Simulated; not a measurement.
**Nudged elastic band run: Si₅O₁₂, charge -2**

The input (input.yaml):

```yaml
crystal:
  lattice:
    - [7.300551, 0.0, 0.0]
    - [-3.650275, 6.322462, 0.0]
    - [0.0, 0.0, 7.005124]
  atoms:
    - { symbol: Si, position: [0.51116837, 0.76957009, 0.47626708] }
    - { symbol: Si, position: [0.49789173, 0.23534242, 0.8819232] }
    - { symbol: Si, position: [0.23139074, 0.43483867, 0.76440747] }
    - { symbol: Si, position: [0.80459862, 0.26468231, 0.54831101] }
    - { symbol: Si, position: [0.73169176, 0.54662192, 0.23526078] }
    - { symbol: O, position: [0.57433586, 0.40420993, 0.06031231] }
    - { symbol: O, position: [-0.06529547, 0.74964566, 0.15351679] }
    - { symbol: O, position: [0.77081532, 0.37803312, 0.36253733] }
    - { symbol: O, position: [0.60192451, 0.62798138, 0.37229588] }
    - { symbol: O, position: [0.31589916, 0.26224073, 0.76490616] }
    - { symbol: O, position: [0.69621677, 0.31470909, 0.72887676] }
    - { symbol: O, position: [0.13450333, 0.44009626, 0.96561646] }
    - { symbol: O, position: [0.42072344, -0.0001153, -0.05194032] }
    - { symbol: O, position: [0.05520947, 0.35981218, 0.5890251] }
    - { symbol: O, position: [0.32770882, 0.78186579, 0.36542135] }
    - { symbol: O, position: [0.43543872, 0.65848469, 0.68898118] }
    - { symbol: O, position: [0.71182984, 0.01208515, 0.51400355] }
total_charge: -2
basis:
  ecutwfc: 420.0
kpoints:
  mp_grid: { grid: [2, 2, 2] }
hamiltonian:
  xc: pbe
  pseudopotentials: { kind: paw, paw: { folder: soft_1 } }
scf:
  occupations: { method: fermi_dirac, width: 0.05 }
  lower_state_search: "off"
neb:
  images: 7
  f_tol: 0.03
  initial_path: idpp
  max_iterations: 26
  final_atoms:
    - { symbol: Si, position: [0.57890029, 0.78945016, 0.41666667] }
    - { symbol: Si, position: [0.22607073, -0.25808353, 1.10802132] }
    - { symbol: Si, position: [0.22607075, 0.48415428, 0.72531201] }
    - { symbol: Si, position: [0.75960313, 0.24548634, 0.5848322] }
    - { symbol: Si, position: [0.75960313, 0.51411682, 0.24850114] }
    - { symbol: O, position: [0.64000524, 0.46124011, 0.04821043] }
    - { symbol: O, position: [0.01002679, 0.57803237, 0.22817422] }
    - { symbol: O, position: [0.66383413, 0.33191708, 0.41666667] }
    - { symbol: O, position: [0.74087134, 0.71069865, 0.34733122] }
    - { symbol: O, position: [0.2217935, 0.26791677, 0.76297411] }
    - { symbol: O, position: [0.64000523, 0.17876516, 0.7851229] }
    - { symbol: O, position: [0.23628336, 0.61814168, 0.91666667] }
    - { symbol: O, position: [0.22179349, -0.04612326, 0.07035922] }
    - { symbol: O, position: [0.01002678, 0.43199442, 0.60515912] }
    - { symbol: O, position: [0.42904929, 0.77770385, 0.24076452] }
    - { symbol: O, position: [0.42904929, 0.65134546, 0.59256882] }
    - { symbol: O, position: [0.74087132, 0.03017272, 0.48600211] }
  order_check: true
```

Run as:

```bash
$ dft run input.yaml --threads 1 --pin off --max-ram 3072MiB --backend cpu --events-out ev --progress --plain --runs-dir out
```

Output, in part (warnings, iteration lines):

```
NEB end point (image 0): max|allowed force component| = 9.889e-3 eV/Å (the criterion of neb.relax_end_points is 1.000e-2)
NEB end point (image 8): max|allowed force component| = 8.604e-3 eV/Å (the criterion of neb.relax_end_points is 1.000e-2)
NEB iter   1: max|band force component| = 1.275e1 eV/Å  barrier→ = 9.9958 eV  barrier← = 9.9225 eV  Δτ_max = 0.2000 Å  (181 SCF iters)
NEB iter   2: max|band force component| = 7.426e0 eV/Å  barrier→ = 8.5779 eV  barrier← = 8.5046 eV  Δτ_max = 0.2000 Å  (119 SCF iters)
NEB iter   3: max|band force component| = 4.476e0 eV/Å  barrier→ = 6.9703 eV  barrier← = 6.8969 eV  Δτ_max = 0.2000 Å  (127 SCF iters)
NEB iter   4: max|band force component| = 5.731e0 eV/Å  barrier→ = 5.6823 eV  barrier← = 5.6090 eV  Δτ_max = 0.1009 Å  (121 SCF iters)
NEB iter   5: max|band force component| = 2.185e0 eV/Å  barrier→ = 4.9957 eV  barrier← = 4.9224 eV  Δτ_max = 0.2000 Å  (110 SCF iters)
NEB iter   6: max|band force component| = 5.228e0 eV/Å  barrier→ = 3.3827 eV  barrier← = 3.3094 eV  Δτ_max = 0.1039 Å  (117 SCF iters)
NEB iter   7: max|band force component| = 3.584e0 eV/Å  barrier→ = 2.5250 eV  barrier← = 2.4517 eV  Δτ_max = 0.2000 Å  (105 SCF iters)
NEB iter   8: max|band force component| = 3.191e0 eV/Å  barrier→ = 1.7448 eV  barrier← = 1.6715 eV  Δτ_max = 0.2000 Å  (114 SCF iters)
[... lines left out ...]
NEB iter  26: max|band force component| = 1.219e0 eV/Å  barrier→ = 0.9662 eV  barrier← = 0.8929 eV  CI = image 3  Δτ_max = 0.2000 Å  (97 SCF iters)
Error: NEB band did not converge after 26 iterations: max|band force component| = 1.22e0 eV/Å (threshold 3.0e-2); raise `neb.max_iterations` in a new run, which can start from the last band evaluated (`neb.initial_path`, with `crystal.atoms` and `neb.final_atoms` set to its first and last images), …
```

It did not converge within its limit. The band didn't meet its force threshold, so its energies are provisional: the largest band force was still 1.22 eV/Å, and over the last iterations the top moved between 0.73 and 0.97 eV. Neighbouring images lie up to 2.7 Å apart, so the band is torn or far too coarse. Inner images lie below an end point, which means an intermediate or an end that isn't the lowest structure nearby. Limits of this set-up: coarse k mesh, no spin, though dangling bonds at a vacancy may carry it, a small cell, in which the defect meets its images, charged cell in a uniform background, uncorrected.

Final band (atoms are numbered from 1 in the order of the input):

```tsv
image	path coordinate (Å)	energy (eV)	Si2–O6 (Å)	Si2–O10 (Å)	Si2–O11 (Å)
0	0.00	0.00	1.64	1.65	1.66
1	2.65	0.08	1.64	1.65	1.66
2	5.31	0.05	1.65	1.66	1.65
3	7.96	0.97	1.65	1.75	1.64
4	10.49	-1.28	1.64	3.72	1.65
5	13.02	-1.25	2.41	3.42	1.67
6	15.55	0.07	3.40	3.69	3.54
7	18.09	0.05	4.18	4.13	4.06
8	20.65	0.07	3.73	4.21	3.84
```

The run took 37 min on 1 thread of Arm Neoverse V1, with other jobs on the host, peak memory 0.97 GiB.
